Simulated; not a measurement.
# SrFe2As2: magnetic states

Aim: for SrFe2As2, compare magnetic states.

Computed with an electronic-structure code (DFT LDA, scalar-relativistic, plane waves, PAW, unless a step's input says otherwise).

## Step 1: Starting point

It takes space group Fmmm (No. 69, orthorhombic). The conventional cell has a = 5.465 Å, b = 5.530 Å, c = 12.213 Å, α = 90.00°, β = 90.00°, γ = 90.00°. Sr (site symmetry mmm) is surrounded by 8 As at 3.22 to 3.24 Å and 8 Fe at 3.62 Å. Fe (site symmetry 222) has 4 As at 2.37 Å as nearest neighbours. As (site symmetry mm2) is surrounded by 4 Fe at 2.37 Å and 4 Sr at 3.22 to 3.24 Å.

As a file:

```xyz
10
Lattice="5.5300 0.0000 0.0000 0.0000 5.4650 0.0000 0.0000 2.7325 6.1065" Properties=species:S:1:pos:R:3 pbc="T T T"
Sr    0.0000    0.0000    0.0000
Sr    2.7650    2.7325    0.0000
Fe    1.3825    1.3662    3.0532
Fe    4.1475    4.0987    3.0532
Fe    4.1475    1.3662    3.0532
Fe    1.3825    4.0987    3.0532
As    0.0000    5.4650    4.4113
As    2.7650    2.7325    4.4113
As    0.0000    2.7325    1.6952
As    2.7650    5.4650    1.6952
```

The structure rests on an entry of the Crystallography Open Database; cell or positions may have been set otherwise for this series.

## Step 2: Single point: SrFe2As2, moments +−+−

input.yaml reads:

```yaml
crystal:
  lattice:
    - [5.53, 0.0, 0.0]
    - [0.0, 5.465, 0.0]
    - [0.0, 2.7325, 6.1065]
  atoms:
    - { symbol: Sr, position: [0.0, 0.0, 0.0] }
    - { symbol: Sr, position: [0.5, 0.5, 0.0] }
    - { symbol: Fe, position: [0.25, 0.0, 0.5], spin: 2.0 }
    - { symbol: Fe, position: [0.75, 0.5, 0.5], spin: -2.0 }
    - { symbol: Fe, position: [0.75, 0.0, 0.5], spin: 2.0 }
    - { symbol: Fe, position: [0.25, 0.5, 0.5], spin: -2.0 }
    - { symbol: As, position: [0.0, 0.6388, 0.7224] }
    - { symbol: As, position: [0.5, 0.1388, 0.7224] }
    - { symbol: As, position: [0.0, 0.3612, 0.2776] }
    - { symbol: As, position: [0.5, 0.8612, 0.2776] }
magnetization:
  spin_polarized: true
scf:
  occupations: { method: gaussian, width: 0.05 }
output:
  forces: true
  stress: true
  populations: true
  write_density: true
  write_potential: true
  elf: true
  volumetric_format: npy
hamiltonian:
  xc: lda
kpoints:
  mp_grid: { grid: [8, 8, 6] }
```

Command:

```console
$ dft run input.yaml --threads 4 --pin off --max-ram 8192MiB --backend cpu --events-out ev --progress --plain --runs-dir out
```

What it wrote:

```text
Warning: crystal.symmetry: narrowed to the stabiliser of the k-point mesh — unitary ops 8 → 4; excluded 4 operations that carry a point of the 8×8×6 mesh (shift [0, 0, 0]) off the mesh (the run samples exactly the mesh kpoints.mp_grid names, as under crystal.symmetry.detect: false, and its converged state has the mesh's symmetry, not the crystal's; ε∞, the Born charges and the force constants of a linear response (`dielectric:` by the response, `phonons.method: dfpt`) are averaged over those of the crystal's operations that the state keeps within a tolerance, where `mesh_tensors`, `unaveraged_element` or `gamma_mean_max_change_ev_ang2` stands beside them; a row that `dielectric.field_direction` solves alone is averaged likewise, with nothing beside; a Γ-centred mesh of equal divisions is mapped onto itself by every operation and keeps the whole group, as does a half-shifted one under kpoints.further_shifts: images)
Warning: RAYON_NUM_THREADS=4 ignored (pool sized by the plan → 4); use --threads N
Engine: dft, x86_64-unknown-linux-gnu
Pseudopotentials: kind: paw
Pseudopotential: Sr, paw, valence charge 10, recommended cutoff 420 eV (normal), Sr.paw
Pseudopotential: Fe, paw, valence charge 16, recommended cutoff 420 eV (normal), Fe.paw
Pseudopotential: As, paw, valence charge 15, recommended cutoff 420 eV (normal), As.paw
Functional definition: SPW92
  exchange = slater_x
  correlation = pw_c
Crystal: 10 atoms, lattice volume = 184.547 Å³
Basis set: ecut = 420 eV, 3611 PW (Γ)
Bands: 92, of which v1, the nominal top of the filled ones, is band 72 counted from 1 (71 counted from 0)
Symmetry: 4 space group operations
k-points: 130 of 384
Non-local potential: Sr, projectors of the file, l = 0: 3, l = 1: 2, l = 2: 2
Non-local potential: Fe, projectors of the file, l = 0: 3, l = 1: 2, l = 2: 3, l = 3: 1
Non-local potential: As, projectors of the file, l = 0: 2, l = 1: 2, l = 2: 3, l = 3: 1
PAW form: soft (Blöchl's): semilocal exchange-correlation on the pseudo side does not see the compensation charge
PAW frozen core: Sr, regenerated for the run's functional, and the local potential with it (the file was generated under x = pbe(κ = 0.804, μ = 0.2195149727645171), c = pbe(β = 0.06672455060314922))
PAW frozen core: Fe, regenerated for the run's functional, and the local potential with it (the file was generated under x = pbe(κ = 0.804, μ = 0.2195149727645171), c = pbe(β = 0.06672455060314922))
PAW frozen core: As, regenerated for the run's functional, and the local potential with it (the file was generated under x = pbe(κ = 0.804, μ = 0.2195149727645171), c = pbe(β = 0.06672455060314922))
PAW one-centre angular grid: Sr, 110 points (default); XC on 64 Gauss nodes
PAW one-centre angular grid: Fe, 590 points (default); XC on 64 Gauss nodes
PAW one-centre angular grid: As, 590 points (default); XC on 64 Gauss nodes
Initial density: superposition of atomic densities (chi_scale 0.1, normalization cell, long waves kept (reshape's long-wave potential 0.02 eV rms))
Starting moments: Σ|m| = 8 μB on 4 of 10 sites
Initial wavefunctions: pseudopotential atomic-orbital guess
Functional: x = slater, c = lda
iter 1 solved again at ethr=3.07e-3 eV; its pass at ethr=3.10e-3 eV (dr2=4.42e0 eV) is discarded
SCF iter   1: F=—  HF=-43666.295104 eV  |F-HF|=—  |Δ(HF+E_count)|=         —  Δρ=2.61e-2 (↑2.61e-2 ↓2.61e-2)  dr2=4.67e0  dr2_m=2.72e-1  M=0.000 μB ∫|m|=8.453 μB  β_m=0.30  ethr=3.07e-3  ⟨swp⟩=2.3  Hψ=62512  notcnv=0
Mixer restart at iter 1: flushing history
preconditioner: auto → Kerker (q_TF=auto, 2.618 Å⁻¹)  [metal: Δε(μ)=0.007 eV  Ē_g=9.273 eV  σ=0.050 eV  W_gap=0.08  n_scr=62 (ndim 8)  ℏωp=22.5 eV  f_vac=0.000  D(μ)=6.35/eV (n_scr^D=46)]
spin=Collinear: Kerker preconditioning applied to the charge; magnetization (m = ρ↑ − ρ↓) channel mixes plain (no charge-response kernel on spin).
SCF iter   2: F=—  HF=-43666.141268 eV  |F-HF|=—  |Δ(HF+E_count)|=   1.54e-1  Δρ=1.65e-2 (↑1.65e-2 ↓1.65e-2)  dr2=2.28e0  dr2_m=9.69e-2  M=0.000 μB ∫|m|=8.265 μB  β_m=0.48  ethr=3.07e-3  ⟨swp⟩=2.7  Hψ=15304  notcnv=0  defer=8
SCF iter   3: F=—  HF=-43668.305622 eV  |F-HF|=—  |Δ(HF+E_count)|=    2.16e0  Δρ=1.35e-2 (↑1.35e-2 ↓1.35e-2)  dr2=1.20e0  dr2_m=1.57e-1  M=0.000 μB ∫|m|=7.491 μB  β_m=0.67  ethr=1.58e-3  ⟨swp⟩=3.1  Hψ=20141  notcnv=0  defer=113
SCF iter   4: F=—  HF=-43669.034549 eV  |F-HF|=—  |Δ(HF+E_count)|=   7.29e-1  Δρ=1.38e-2 (↑1.38e-2 ↓1.38e-2)  dr2=1.45e0  dr2_m=1.56e-1  M=0.000 μB ∫|m|=6.904 μB  β_m=0.23  ethr=8.35e-4  ⟨swp⟩=2.1  Hψ=14889  notcnv=0  defer=1520
SCF iter   5: F=—  HF=-43669.128052 eV  |F-HF|=—  |Δ(HF+E_count)|=   9.35e-2  Δρ=6.49e-3 (↑6.49e-3 ↓6.49e-3)  dr2=2.69e-1  dr2_m=2.16e-2  M=0.000 μB ∫|m|=6.802 μB  β_m=0.51  ethr=8.35e-4  ⟨swp⟩=2.1  Hψ=14982  notcnv=0  defer=1518
SCF iter   6: F=—  HF=-43669.167633 eV  |F-HF|=—  |Δ(HF+E_count)|=   3.96e-2  Δρ=2.85e-3 (↑2.85e-3 ↓2.85e-3)  dr2=5.11e-2  dr2_m=5.45e-3  M=0.000 μB ∫|m|=6.337 μB  β_m=0.76  ethr=1.87e-4  ⟨swp⟩=3.0  Hψ=19883  notcnv=0  defer=1516
SCF iter   7: F=—  HF=-43669.169153 eV  |F-HF|=—  |Δ(HF+E_count)|=   1.52e-3  Δρ=2.07e-3 (↑2.07e-3 ↓2.07e-3)  dr2=2.80e-2  dr2_m=2.49e-3  M=0.000 μB ∫|m|=6.650 μB  β_m=0.73  ethr=3.55e-5  ⟨swp⟩=2.0  Hψ=20840  notcnv=0  defer=1516
SCF iter   8: F=—  HF=-43669.164927 eV  |F-HF|=—  |Δ(HF+E_count)|=   4.23e-3  Δρ=1.08e-3 (↑1.08e-3 ↓1.08e-3)  dr2=1.06e-3  dr2_m=1.88e-3  M=0.000 μB ∫|m|=6.666 μB  β_m=0.87  ethr=1.94e-5  ⟨swp⟩=2.0  Hψ=14936  notcnv=0  defer=1516
SCF iter   9: F=—  HF=-43669.165033 eV  |F-HF|=—  |Δ(HF+E_count)|=   1.06e-4  Δρ=9.89e-5 (↑9.89e-5 ↓9.89e-5)  dr2=3.68e-5  dr2_m=6.92e-6  M=0.000 μB ∫|m|=6.757 μB  β_m=0.84  ethr=7.36e-7  ⟨swp⟩=2.0  Hψ=15470  notcnv=0  defer=1516
SCF iter  10: F=—  HF=-43669.165025 eV  |F-HF|=—  |Δ(HF+E_count)|=   7.74e-6  Δρ=3.53e-5 (↑3.53e-5 ↓3.53e-5)  dr2=5.75e-6  dr2_m=2.41e-7  M=0.000 μB ∫|m|=6.758 μB  β_m=0.92  ethr=2.56e-8  ⟨swp⟩=2.1  Hψ=21275  notcnv=0  defer=1516
SCF iter  11: F=—  HF=-43669.165025 eV  |F-HF|=—  |Δ(HF+E_count)|=   4.94e-7  Δρ=5.87e-6 (↑5.87e-6 ↓5.87e-6)  dr2=3.43e-7  dr2_m=3.04e-9  M=0.000 μB ∫|m|=6.758 μB  β_m=0.96  ethr=4.00e-9  ⟨swp⟩=2.7  Hψ=18261  notcnv=0  defer=1516
SCF iter  12: F=—  HF=-43669.165025 eV  |F-HF|=—  |Δ(HF+E_count)|=   7.01e-9  Δρ=3.42e-6 (↑3.42e-6 ↓3.42e-6)  dr2=6.27e-8  dr2_m=1.25e-8  M=0.000 μB ∫|m|=6.758 μB  β_m=0.98  ethr=2.38e-10  ⟨swp⟩=1.0  Hψ=11964  notcnv=0  defer=1516
SCF iter  13: F=-43669.165025 eV  HF=-43669.165025 eV  |F-HF|=1.76e-9  |Δ(HF+E_count)|=   6.84e-9  Δρ=9.08e-7 (↑9.08e-7 ↓9.08e-7)  dr2=2.55e-9  dr2_m=1.17e-9  M=0.000 μB ∫|m|=6.758 μB  ethr=4.36e-11  ⟨swp⟩=13.6  Hψ=89475  notcnv=0
SCF 1 converged in 13 iterations: F = -43669.165025 eV  dr2 = 2.55e-9
SCF converged after 13 iterations
Magnetization: 0.0000 μB (72.0000 up, 72.0000 down)
Absolute magnetization: 6.7687 μB (∫|ρ↑−ρ↓|, with the PAW one-centre terms)
Spin contamination: 2.5461 ħ² per cell (⟨S²⟩ above its minimum at these occupations)
Per-site moments (μB) at R_I (Å): [(-7.130302692679114e-5, 1.3264385426659662), (7.130302692679114e-5, 1.3264385426659662), (1.4978898585595708, 0.9780984605398243), (-1.4978898585595708, 0.9780984605398243), (1.4978898585595708, 0.9780984605398243), (-1.4978898585595708, 0.9780984605398243), (0.00013021716169157966, 0.9780984605398245), (-0.00013021716169154038, 0.9780984605398245), (0.00013021716169116465, 0.9780984605398243), (-0.00013021716169102905, 0.9780984605398243)]
Free energy (F): -43669.165025 eV
Harris-Foulkes:  -43669.165025 eV  (|F-HF|=1.76e-9)
Internal energy: -43669.161986 eV  (E = F + TS)
E sigma→0 (E₀):  -43669.163506 eV
Entropy (-TS):   -0.003038 eV (-0.304 meV/atom)
Fermi energy:    12.613009 eV
--- Per-component energies (eV) ---
  E_band       = -2113.960390
  E_kinetic    = 2324.302820
  E_local      = -21751.343753  (includes V_loc(G=0)·N_el)
  E_nonlocal   = -1353.499604
  E_hartree    = 10151.936063
  E_xc         = -1131.312768
  E_vxc        = -1253.418647  (∫ρ·V_xc dr)
  E_paw        = -17437.469314  (= ΣΔE_a)
  E_vpaw       = -383.872159  (= ΣTr[D̂ρ^β])
  E_aug_tail   = 0.003279  (compensation charges beyond the density's cutoff)
  E_ewald      = -14482.274043
  E_core_change = 10.495334  (= ΣΔE_core)
  E_smearing   = -0.003038  (= −TS)
  E_closure    = 0.000000  (closes the sum)
  Σ components = -43669.165025   (vs F -43669.165025, Δ=0.00e0)
--- Forces (eV/Å), atoms counted from 1 ---
  atom   1  Sr     0.00000000     0.00000000     0.00000000
  atom   2  Sr     0.00000000     0.00000000     0.00000000
  atom   3  Fe    -0.00111839     0.00000000     0.00000000
  atom   4  Fe    -0.00111839     0.00000000     0.00000000
  atom   5  Fe     0.00111839     0.00000000     0.00000000
  atom   6  Fe     0.00111839     0.00000000     0.00000000
  atom   7  As     0.00000000    -0.00054611    -1.08947720
  atom   8  As     0.00000000    -0.00054611    -1.08947720
  atom   9  As     0.00000000     0.00054611     1.08947720
  atom  10  As     0.00000000     0.00054611     1.08947720
  max |Σ_I F_I| component: 2.22e-16 eV/Å
--- Stress (GPa, compression-positive) ---
       -9.259068       0.000000       0.000000
        0.000000      -6.017207       0.001818
        0.000000       0.001818      -8.021467
  P = ⅓ Tr σ = -7.7659 GPa (-77.659 kbar)
--- Band table (eV; the first three rows and the last of 260) ---
  k-point 0 ↑: bands = ["-74.2012", "-74.1931", "-72.5286", "-72.5200", "-40.7910", "-40.7008", "-40.6843", "-40.6751", "-40.5742", "-40.5651", "-39.1536", "-39.0705", "-39.0607", "-39.0554", "-38.9649", "-38.9548", "-22.9384", "-22.9371", "-22.9368", "-22.9363", "-22.9336", "-22.9306", "-22.9299", "-22.9296", "-22.9263", "-22.9239", "-22.9232", "-22.9208", "-22.9197", "-22.9195", "-22.9195", "-22.9195", "-22.9182", "-22.9103", "-22.9089", "-22.9086", "-22.8308", "-22.7812", "-5.1129", "-5.1073", "-4.9225", "-4.8404", "-4.8357", "-4.7959", "0.0262", "1.4720", "1.7953", "1.9608", "6.8825", "7.2225", "7.3865", "8.8044", "8.8633", "9.1181", "9.1511", "9.1725", "9.5134", "9.9883", "10.0362", "10.0746", "10.4855", "10.5684", "10.6974", "10.8521", "11.3341", "11.3939", "11.6267", "11.6470", "11.7845", "11.9649", "12.2097", "12.5617", "12.8608", "12.8854", "12.9757", "13.2897", "13.5280", "13.7480", "14.8682", "14.9149", "15.0569", "15.2849", "16.0636", "17.0134", "17.1433", "17.2446", "17.4314", "17.6699", "17.7233", "18.1227", "18.1490", "18.4950"]
  k-point 1 ↑: bands = ["-74.2012", "-74.1931", "-72.5286", "-72.5200", "-40.7910", "-40.7008", "-40.6843", "-40.6751", "-40.5742", "-40.5651", "-39.1536", "-39.0705", "-39.0607", "-39.0554", "-38.9649", "-38.9548", "-22.9389", "-22.9369", "-22.9366", "-22.9362", "-22.9334", "-22.9306", "-22.9301", "-22.9295", "-22.9266", "-22.9239", "-22.9232", "-22.9208", "-22.9197", "-22.9195", "-22.9194", "-22.9192", "-22.9179", "-22.9101", "-22.9091", "-22.9087", "-22.8307", "-22.7812", "-5.1124", "-5.1079", "-4.9282", "-4.8404", "-4.8357", "-4.7959", "0.1157", "1.4760", "1.6542", "1.9559", "7.0735", "7.2681", "7.3350", "8.8096", "8.8105", "9.1102", "9.1575", "9.2130", "9.4422", "9.9942", "10.0531", "10.0788", "10.4753", "10.5532", "10.7236", "10.8335", "11.3570", "11.3766", "11.6243", "11.6624", "11.6997", "11.9361", "12.2086", "12.6201", "12.8236", "12.9031", "12.9973", "13.4713", "13.5121", "13.7732", "14.3622", "14.8545", "14.9367", "15.4491", "16.3606", "17.0534", "17.1754", "17.2462", "17.4419", "17.6269", "17.7378", "17.8914", "18.1514", "18.1604"]
  k-point 2 ↑: bands = ["-74.2012", "-74.1931", "-72.5286", "-72.5200", "-40.7910", "-40.7008", "-40.6843", "-40.6751", "-40.5742", "-40.5651", "-39.1536", "-39.0705", "-39.0607", "-39.0554", "-38.9649", "-38.9548", "-22.9395", "-22.9370", "-22.9361", "-22.9361", "-22.9329", "-22.9307", "-22.9306", "-22.9295", "-22.9271", "-22.9239", "-22.9231", "-22.9208", "-22.9198", "-22.9195", "-22.9194", "-22.9188", "-22.9174", "-22.9098", "-22.9095", "-22.9090", "-22.8307", "-22.7812", "-5.1113", "-5.1090", "-4.9396", "-4.8403", "-4.8356", "-4.7960", "0.3549", "1.3208", "1.4836", "1.9468", "7.2414", "7.3668", "7.4870", "8.7042", "8.8065", "9.0929", "9.1287", "9.2906", "9.3267", "10.0048", "10.0857", "10.0898", "10.4999", "10.5227", "10.7915", "10.8111", "11.3501", "11.4048", "11.5449", "11.5607", "11.6929", "11.9594", "12.2064", "12.7268", "12.8002", "12.9216", "13.0446", "13.1265", "13.6542", "13.6545", "13.9567", "14.8034", "14.9711", "15.7590", "16.3127", "17.1357", "17.1604", "17.4278", "17.5080", "17.6139", "17.7815", "18.2183", "18.2719", "18.3646"]
  k-point 129 ↓: bands = ["-74.1971", "-74.1971", "-72.5244", "-72.5244", "-40.7460", "-40.7460", "-40.6781", "-40.6781", "-40.5696", "-40.5696", "-39.1047", "-39.1046", "-39.0675", "-39.0675", "-38.9599", "-38.9599", "-22.9450", "-22.9448", "-22.9366", "-22.9365", "-22.9329", "-22.9326", "-22.9307", "-22.9299", "-22.9232", "-22.9232", "-22.9213", "-22.9210", "-22.9210", "-22.9203", "-22.9193", "-22.9193", "-22.9101", "-22.9100", "-22.9093", "-22.9092", "-22.8026", "-22.8025", "-5.2173", "-5.2172", "-4.8469", "-4.8469", "-4.8008", "-4.8008", "1.2863", "1.2877", "1.3992", "1.4008", "7.3001", "7.3288", "7.7534", "7.7999", "8.9744", "9.0474", "9.3316", "9.4600", "9.5363", "9.5577", "9.5762", "9.6839", "10.7683", "10.8132", "11.0055", "11.1572", "11.2358", "11.4817", "11.6120", "11.6390", "11.7609", "11.8571", "11.9710", "12.0844", "13.0803", "13.4067", "13.4461", "13.5219", "13.6016", "13.6957", "14.5772", "14.8082", "15.4212", "15.5062", "16.1561", "16.1633", "16.5505", "16.6428", "17.2952", "17.3245", "18.0279", "18.0788", "18.2782", "18.3562"]
--- Löwdin populations: 10 sites ---
  site symbol       q [e]    m [muB]
     0     Sr      8.4085     0.0000
     1     Sr      8.4085    -0.0000
     2     Fe     15.6484     1.5492
     3     Fe     15.6484    -1.5492
     4     Fe     15.6484     1.5492
     5     Fe     15.6484    -1.5492
     6     As     15.7371     0.0001
     7     As     15.7371    -0.0001
     8     As     15.7371     0.0001
     9     As     15.7371    -0.0001
  spilling = 0.011396 (of n_electrons = 144.000000)
```

It took 63 s on 4 threads of Intel Xeon Platinum 8488C (Sapphire Rapids), shared host; peak memory 2.7 GiB.

By site:

```csv
atom,moment in the atom's sphere (μB),Löwdin electrons
Sr1,0.00,8.41
Sr2,0.00,8.41
Fe3,1.50,15.65
Fe4,-1.50,15.65
Fe5,1.50,15.65
Fe6,-1.50,15.65
As7,0.00,15.74
As8,0.00,15.74
As9,0.00,15.74
As10,0.00,15.74
```

The Löwdin counts miss 1.64 of the 144 electrons, which the atomic orbitals do not span, so they are no charges.

Axes a, b and c in the maps are those of this run's conventional cell (a, b, c = 5.465, 5.530, 12.213 Å).

Density in a lattice plane of the grid's cell (edges 5.46 and 12.21 Å, at 0.000 of the third edge), which holds Sr and As.

Ten even steps from '0' (0.06 e/Å³) to '9' (28.59 e/Å³):
```
0000000000
0000020000
0000191000
0000000000
0000000000
0000000000
9100000001
2000000000
0000000000
0000000000
0000000000
2000000000
9100000001
0000000000
0000000000
0000000000
0000191000
0000020000
0000000000
0000000000
```
Columns run along the first of these edges and rows up along the second, over one cell in 10 and 20 even steps from the bottom left corner. Atoms in the plane (fractional): Sr at (0.00, 0.00), Sr at (0.50, 0.50), As at (0.00, 0.36), As at (0.50, 0.86), As at (0.00, 0.64), As at (0.50, 0.14).

ELF in the same plane.

Ten even steps from ' ' (0.00) to '@' (0.84):
```
@@@@::--%%%%%%--::@@
--....####==####....
  ..==##++::++##==..
::::--++**++**++--::
====================
++**++--::::::--++**
::++##==..  ..==##++
==####....--....####
%%%%--::@@@@@@::--%%
::::  ++@@  @@++  ::
%%%%--::@@@@@@::--%%
==####....--....####
::++##==..  ..==##++
++**++--::::::--++**
====================
::::--++**++**++--::
  ..==##++::++##==..
--....####==####....
@@@@::--%%%%%%--::@@
  @@++  ::::::  ++@@
```
Columns run along the first of these edges and rows up along the second, over one cell in 10 and 20 even steps from the bottom left corner. Atoms in the plane (fractional): Sr at (0.00, 0.00), Sr at (0.50, 0.50), As at (0.00, 0.36), As at (0.50, 0.86), As at (0.00, 0.64), As at (0.50, 0.14).

Both are smooth fields of the valence electrons: close to the nuclei they are not physical.

Spin density (up less down) in a lattice plane of the grid's cell (edges 5.46 and 12.21 Å, at 0.000 of the third edge), which holds Sr and As.

Ten even steps from ' ' (-0.02 e/Å³) to '@' (0.02 e/Å³):
```
====++**##++::--==++
++====++@@++  ==++++
====--..::==##%%**++
====--..  ++@@%%**++
==--------==********
++  ..--====++**%%@@
==::..--====++**%%##
++@@++====++++++==  
++##**++====++==--::
==========++========
++::--==++====++**##
++  ==++++++====++@@
==##%%**++====--..::
++@@%%**++====--..  
==********==--------
==++**%%@@++  ..--==
==++**%%##==::..--==
++++++==  ++@@++====
==++==--::++##**++==
++==================
```
Columns run along the first of these edges and rows up along the second, over one cell in 10 and 20 even steps from the bottom left corner. Atoms in the plane (fractional): Sr at (0.00, 0.00), Sr at (0.50, 0.50), As at (0.00, 0.36), As at (0.50, 0.86), As at (0.00, 0.64), As at (0.50, 0.14).

Maxima of ELF outside the ion cores: 0.71 beside As, off the lines to its neighbours, 1.0 Å from As.

(Part 1 of 2 ends here.)
